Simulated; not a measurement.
# C₈H₆N₂: a spread of methods and bases, part 2 of 2

Gaussian basis; the settings change from run to run.

## 8. wB97X-V/aug-pcseg-2

Options: charge -1, multiplicity 2, atoms shaken by 0.08 Å.

The input, in.yaml:

```yaml
crystal:
  periodic: [false, false, false]
  atoms:
    - {symbol: C, position_ang: [0.389885, -1.802738, 1.139604]}
    - {symbol: C, position_ang: [1.705596, -1.402844, 0.546383]}
    - {symbol: C, position_ang: [1.657401, -0.271501, -0.196715]}
    - {symbol: C, position_ang: [0.391590, 0.317041, -0.361899]}
    - {symbol: N, position_ang: [0.523848, 1.399521, -0.964576]}
    - {symbol: C, position_ang: [-0.776267, 2.144296, -1.322311]}
    - {symbol: C, position_ang: [-1.680276, 1.619834, -0.803825]}
    - {symbol: N, position_ang: [-1.783819, 0.504778, -0.041542]}
    - {symbol: C, position_ang: [-0.703261, -0.043263, 0.305134]}
    - {symbol: C, position_ang: [-0.578018, -1.246769, 1.069944]}
    - {symbol: H, position_ang: [0.526843, -2.829371, 1.800628]}
    - {symbol: H, position_ang: [2.630809, -1.726101, 0.756037]}
    - {symbol: H, position_ang: [2.632166, 0.209325, -0.342793]}
    - {symbol: H, position_ang: [-0.771393, 2.996190, -1.981592]}
    - {symbol: H, position_ang: [-2.876099, 1.965780, -1.025211]}
    - {symbol: H, position_ang: [-1.619683, -1.703228, 1.335419]}
basis:
  gaussian: {orbitals: aug-pcseg-2}
total_charge: -1
magnetization: {spin_polarized: true, initial_magnetization: 1}
hamiltonian: {xc: {name: wB97X-V}}
output: {forces: true}
```

The run is started by

```console
$ dft run in.yaml --threads 2 --pin off --events-out ev --progress --plain --max-ram 22528MiB --backend cuda --devices 0, --max-vram 18GiB
```

Output:

```text
Functional definition: wB97X-V
  name "wB97X-V"
  cite "Mardirossian & Head-Gordon, Phys. Chem. Chem. Phys. 16, 9904 (2014) doi:10.1039/C3CP54374A"
  cite "Becke, J. Chem. Phys. 107, 8554 (1997) doi:10.1063/1.475007"
  cite "Vydrov & Van Voorhis, J. Chem. Phys. 133, 244103 (2010) doi:10.1063/1.3521275"
  parameter omega = 0.3/bohr
  parameter cx = 0.167
  parameter cx1 = 0.603
  parameter cx2 = 1.194
  parameter css0 = 0.556
  parameter css1 = -0.257
  parameter cos0 = 1.219
  parameter cos1 = -1.850
  parameter b = 6.0
  parameter c = 0.01
  exchange = spin_sum(e_x_unif_sr(omega)*poly(b97_u_x, 1 - cx, cx1, cx2)) + cx*exact_x_sr(omega) + exact_x_lr(omega)
  correlation = spin_sum(e_c_pw_same_spin*poly(b97_u_same, css0, css1))
      + integral(e_c_pw_opposite_spin*poly(b97_u_opposite, cos0, cos1)) + vv10(b, c)
2342 factors; their error is unknown
1000 factors; integrals over basis functions are off by at most 2.4e-5 eV
mean field evaluation 1: about -11359.6830 eV, gradient 4.0e1 eV
mean field evaluation 2: about -11363.5744 eV, gradient 2.8e1 eV
mean field evaluation 4: about -11367.0409 eV, gradient 2.1e0 eV
mean field evaluation 8: about -11367.0778 eV, gradient 1.8e-1 eV
mean field evaluation 16: about -11367.0171 eV, gradient 1.0e-2 eV
mean field evaluation 32: about -11366.7455 eV, gradient 2.4e0 eV
mean field -11367.01705468 eV, -417.7301719186 hartree, gradient 8.9e-5 eV, S^2 0.767988; 2 other end points of the search recorded, 5 dependent functions left out
the calculation of the forces begins
reference -11367.01705254 eV, -417.7301718399 hartree; 35, 34 occupied and 558, 559 virtual orbitals, 2342 factors
Total energy: -11367.01705254 eV, -417.7301718399 hartree
Atom 0 at     0.389885    -1.802738     1.139604 Å, force    23.830857   -15.674097     3.714051 eV/Å
Atom 1 at     1.705596    -1.402844     0.546383 Å, force    -4.466691     1.521119    -0.199547 eV/Å
Atom 2 at     1.657401    -0.271501    -0.196715 Å, force     1.251229    -2.118659     1.981908 eV/Å
Atom 3 at     0.391590     0.317041    -0.361899 Å, force     4.575589    -0.361562     0.779040 eV/Å
Atom 4 at     0.523848     1.399521    -0.964576 Å, force    -1.504481     8.261158    -5.860743 eV/Å
Atom 5 at    -0.776267     2.144296    -1.322311 Å, force    14.638580     4.190731    -4.697982 eV/Å
Atom 6 at    -1.680276     1.619834    -0.803825 Å, force   -17.591636    -5.211468     4.903689 eV/Å
Atom 7 at    -1.783819     0.504778    -0.041542 Å, force    -4.714182     1.358529     0.971609 eV/Å
Atom 8 at    -0.703261    -0.043263     0.305134 Å, force     0.542994    -3.709595     0.953769 eV/Å
Atom 9 at    -0.578018    -1.246769     1.069944 Å, force   -23.352499    10.566004    -1.755224 eV/Å
Atom 10 at     0.526843    -2.829371     1.800628 Å, force    -0.605818     2.249392    -1.624766 eV/Å
Atom 11 at     2.630809    -1.726101     0.756037 Å, force     2.965591    -2.085091     1.281066 eV/Å
Atom 12 at     2.632166     0.209325    -0.342793 Å, force    -0.737943     0.238548    -0.944226 eV/Å
Atom 13 at    -0.771393     2.996190    -1.981592 Å, force     0.361553     0.067609     0.012694 eV/Å
Atom 14 at    -2.876099     1.965780    -1.025211 Å, force     2.981605    -0.257746     0.306584 eV/Å
Atom 15 at    -1.619683    -1.703228     1.335419 Å, force     1.825250     0.965127     0.178077 eV/Å
Dipole moment:     0.247019    -0.240486     0.155636 e Å
```

It took 22 s on 1 × H100 (card shared with other runs) with 2 threads of AMD EPYC 7R13, shared host; peak host memory 1.6 GiB.

Largest force 28.764 eV/Å, ⟨S²⟩ 0.768.

## 9. wB97/ANO-RCC-VTZP

Set apart from the defaults: charge +1, multiplicity 2, coordinates scaled by 1.05.

The input, in.yaml:

```yaml
crystal:
  periodic: [false, false, false]
  atoms:
    - {symbol: C, position_ang: [0.555023, -1.994212, 1.281913]}
    - {symbol: C, position_ang: [1.810834, -1.470459, 0.697757]}
    - {symbol: C, position_ang: [1.801778, -0.289383, -0.117944]}
    - {symbol: C, position_ang: [0.527921, 0.416355, -0.381386]}
    - {symbol: N, position_ang: [0.528625, 1.585541, -1.190357]}
    - {symbol: C, position_ang: [-0.685003, 2.187418, -1.392694]}
    - {symbol: C, position_ang: [-1.943862, 1.662437, -0.807045]}
    - {symbol: N, position_ang: [-1.979599, 0.539397, -0.023723]}
    - {symbol: C, position_ang: [-0.736481, -0.110921, 0.206870]}
    - {symbol: C, position_ang: [-0.695411, -1.330842, 1.043701]}
    - {symbol: H, position_ang: [0.586994, -2.932349, 1.925427]}
    - {symbol: H, position_ang: [2.790253, -2.013467, 0.900525]}
    - {symbol: H, position_ang: [2.751461, 0.134531, -0.578971]}
    - {symbol: H, position_ang: [-0.706239, 3.127680, -2.039678]}
    - {symbol: H, position_ang: [-2.931576, 2.199667, -1.004370]}
    - {symbol: H, position_ang: [-1.674688, -1.711414, 1.479967]}
basis:
  gaussian: {orbitals: ANO-RCC-VTZP}
total_charge: 1
magnetization: {spin_polarized: true, initial_magnetization: 1}
hamiltonian: {xc: {name: wB97}}
output: {forces: true}
```

The command is unchanged.

Output:

```text
Functional definition: wB97
  name "wB97"
  cite "Chai & Head-Gordon, J. Chem. Phys. 128, 084106 (2008) doi:10.1063/1.2834918"
  cite "Becke, J. Chem. Phys. 107, 8554 (1997) doi:10.1063/1.475007"
  parameter omega = 0.4/bohr
  parameter cx1 = 1.13116
  parameter cx2 = -2.74915
  parameter cx3 = 12.0900
  parameter cx4 = -5.71642
  parameter css1 = -2.55352
  parameter css2 = 11.8926
  parameter css3 = -26.9452
  parameter css4 = 17.0927
  parameter cos1 = 3.99051
  parameter cos2 = -17.0066
  parameter cos3 = 1.07292
  parameter cos4 = 8.88211
  # The coefficients of nought are those of the uniform gas.
  exchange = spin_sum(e_x_unif_sr(omega)*poly(b97_u_x, 1, cx1, cx2, cx3, cx4)) + exact_x_lr(omega)
  correlation = spin_sum(e_c_pw_same_spin*poly(b97_u_same, 1, css1, css2, css3, css4))
      + integral(e_c_pw_opposite_spin*poly(b97_u_opposite, 1, cos1, cos2, cos3, cos4))
2460 factors; their error is unknown
897 factors; integrals over basis functions are off by at most 3.2e-5 eV
mean field evaluation 1: about -11363.7462 eV, gradient 3.6e1 eV
mean field evaluation 2: about -11366.0235 eV, gradient 3.1e1 eV
mean field evaluation 4: about -11369.8292 eV, gradient 2.1e0 eV
mean field evaluation 8: about -11369.8885 eV, gradient 3.1e-1 eV
mean field evaluation 16: about -11369.7982 eV, gradient 3.4e-3 eV
mean field evaluation 32: about -11369.8188 eV, gradient 3.8e-1 eV
mean field -11370.01263629 eV, -417.8402575122 hartree, gradient 4.2e-6 eV, S^2 0.795885; 4 other end points of the search recorded, 0 dependent functions left out
the calculation of the forces begins
reference -11370.01261988 eV, -417.8402569093 hartree; 34, 33 occupied and 350, 351 virtual orbitals, 2460 factors
Total energy: -11370.01261988 eV, -417.8402569093 hartree
Relativity: scalar
Atom 0 at     0.555023    -1.994212     1.281913 Å, force     2.293573     0.504433    -0.753870 eV/Å
Atom 1 at     1.810834    -1.470459     0.697757 Å, force    -1.812919    -1.208491     1.155922 eV/Å
Atom 2 at     1.801778    -0.289383    -0.117944 Å, force    -0.562287     0.519330    -0.259919 eV/Å
Atom 3 at     0.527921     0.416355    -0.381386 Å, force    -1.884700     0.644699    -0.110575 eV/Å
Atom 4 at     0.528625     1.585541    -1.190357 Å, force    -2.202095    -1.243352     1.246705 eV/Å
Atom 5 at    -0.685003     2.187418    -1.392694 Å, force     0.448419    -1.076426     0.667014 eV/Å
Atom 6 at    -1.943862     1.662437    -0.807045 Å, force     0.895160    -0.891262     0.457187 eV/Å
Atom 7 at    -1.979599     0.539397    -0.023723 Å, force     2.546332     0.738748    -0.959086 eV/Å
Atom 8 at    -0.736481    -0.110921     0.206870 Å, force     0.365123     1.580939    -1.160743 eV/Å
Atom 9 at    -0.695411    -1.330842     1.043701 Å, force    -0.238928     0.654177    -0.410338 eV/Å
Atom 10 at     0.586994    -2.932349     1.925427 Å, force    -0.029906     1.417514    -0.975616 eV/Å
Atom 11 at     2.790253    -2.013467     0.900525 Å, force    -1.490144     0.808576    -0.296250 eV/Å
Atom 12 at     2.751461     0.134531    -0.578971 Å, force    -1.336456    -0.622983     0.667040 eV/Å
Atom 13 at    -0.706239     3.127680    -2.039678 Å, force     0.114307    -1.459799     0.990390 eV/Å
Atom 14 at    -2.931576     2.199667    -1.004370 Å, force     1.488346    -0.886953     0.350858 eV/Å
Atom 15 at    -1.674688    -1.711414     1.479967 Å, force     1.406175     0.520851    -0.608718 eV/Å
Dipole moment:     0.312415    -0.457541     0.261394 e Å
```

Run time: 36 s. Hardware: 1 × H100 (card shared with other runs) with 2 threads of AMD EPYC 7R13, shared host; peak host memory 1.8 GiB.

Largest force 2.819 eV/Å, ⟨S²⟩ 0.796.

## 10. wB97X/ANO-RCC-VTZP

The input, in.yaml:

```yaml
crystal:
  periodic: [false, false, false]
  atoms:
    - {symbol: C, position_ang: [0.528594, -1.899249, 1.220870]}
    - {symbol: C, position_ang: [1.724604, -1.400437, 0.664531]}
    - {symbol: C, position_ang: [1.715979, -0.275603, -0.112328]}
    - {symbol: C, position_ang: [0.502782, 0.396529, -0.363225]}
    - {symbol: N, position_ang: [0.503452, 1.510039, -1.133674]}
    - {symbol: C, position_ang: [-0.652384, 2.083255, -1.326376]}
    - {symbol: C, position_ang: [-1.851297, 1.583273, -0.768614]}
    - {symbol: N, position_ang: [-1.885332, 0.513711, -0.022594]}
    - {symbol: C, position_ang: [-0.701410, -0.105639, 0.197019]}
    - {symbol: C, position_ang: [-0.662296, -1.267468, 0.994001]}
    - {symbol: H, position_ang: [0.559042, -2.792713, 1.833740]}
    - {symbol: H, position_ang: [2.657384, -1.917588, 0.857643]}
    - {symbol: H, position_ang: [2.620439, 0.128125, -0.551401]}
    - {symbol: H, position_ang: [-0.672608, 2.978743, -1.942551]}
    - {symbol: H, position_ang: [-2.791977, 2.094921, -0.956543]}
    - {symbol: H, position_ang: [-1.594941, -1.629918, 1.409492]}
basis:
  gaussian: {orbitals: ANO-RCC-VTZP}
hamiltonian: {xc: {name: wB97X}}
```

Launched as before.

Output:

```text
Functional definition: wB97X
  name "wB97X"
  cite "Chai & Head-Gordon, J. Chem. Phys. 128, 084106 (2008) doi:10.1063/1.2834918"
  cite "Becke, J. Chem. Phys. 107, 8554 (1997) doi:10.1063/1.475007"
  parameter omega = 0.3/bohr
  parameter cx = 0.157706
  parameter cx1 = 0.726479
  parameter cx2 = 1.04760
  parameter cx3 = -5.70635
  parameter cx4 = 13.2794
  parameter css1 = -4.33879
  parameter css2 = 18.2308
  parameter css3 = -31.7430
  parameter css4 = 17.2901
  parameter cos1 = 2.37031
  parameter cos2 = -11.3995
  parameter cos3 = 6.58405
  parameter cos4 = -3.78132
  # The coefficients of nought are those of the uniform gas.
  exchange = spin_sum(e_x_unif_sr(omega)*poly(b97_u_x, 1 - cx, cx1, cx2, cx3, cx4)) + cx*exact_x_sr(omega)
      + exact_x_lr(omega)
  correlation = spin_sum(e_c_pw_same_spin*poly(b97_u_same, 1, css1, css2, css3, css4))
      + integral(e_c_pw_opposite_spin*poly(b97_u_opposite, 1, cos1, cos2, cos3, cos4))
2460 factors; their error is unknown
618 factors; integrals over basis functions are off by at most 7.9e-6 eV
mean field evaluation 1: about -11374.3760 eV, gradient 4.7e1 eV
mean field evaluation 2: about -11377.3437 eV, gradient 3.3e1 eV
mean field evaluation 4: about -11379.4832 eV, gradient 2.8e0 eV
mean field evaluation 8: about -11379.5015 eV, gradient 8.4e-2 eV
mean field evaluation 16: about -11379.4377 eV, gradient 5.6e-4 eV
mean field -11379.43774799 eV, -418.1866239786 hartree, gradient 6.6e-5 eV, S^2 0.000000; 0 other end points of the search recorded, 0 dependent functions left out
reference -11379.43769061 eV, -418.1866218702 hartree; 34, 34 occupied and 350, 350 virtual orbitals, 2460 factors
Total energy: -11379.43769061 eV, -418.1866218702 hartree
Relativity: scalar
```

Wall time 11 s (1 × H100 (card shared with other runs) with 2 threads of AMD EPYC 7R13, shared host); peak host memory 1.3 GiB.

## 11. The runs in one table

```csv
level,charge,multiplicity,geometry,functions,energy (eV),time
PBEsol/def2-mTZVP,0,1,relaxed,208,-11316.312,23 s
CCSD(T)/cc-pVTZ,0,1,relaxed,384,-11352.865,22 s
wB97X/def2-mTZVP,0,1,scaled,208,-11365.855,15 s
wPBEh/def2-TZVP,0,1,relaxed,346,-11365.098,3.4 s
B97/cc-pVTZ-DK,0,1,relaxed,384,-11378.090,21 s
SPW92/def2-TZVPD,1,2,relaxed,424,-11268.354,16 s
wB97X-V/aug-pcseg-2,-1,2,shaken,598,-11367.017,22 s
wB97/ANO-RCC-VTZP,1,2,scaled,384,-11370.013,36 s
wB97X/ANO-RCC-VTZP,0,1,relaxed,384,-11379.438,11 s
```

## 12. Summary of results

The summary covers parts 1 to 2.

| quantity | value |
| --- | --- |
| runs | 9 |
| quickest | wPBEh/def2-TZVP, 3.4 s |
| slowest | wB97/ANO-RCC-VTZP, 36 s |
| spread of total energies, same state and geometry | 63.1 eV |

What this shows: Run time spans a factor of 11, from wPBEh/def2-TZVP to wB97/ANO-RCC-VTZP. The jobs differ in tasks and options as well as level. Total energies at one charge and spin differ by 63 eV between levels, so only differences within one level mean anything. At the PBE0-D4/def2-TZVP geometry and in the same state, the sound runs without point charges leave forces up to 0.68 eV/Å (PBEsol/def2-mTZVP).
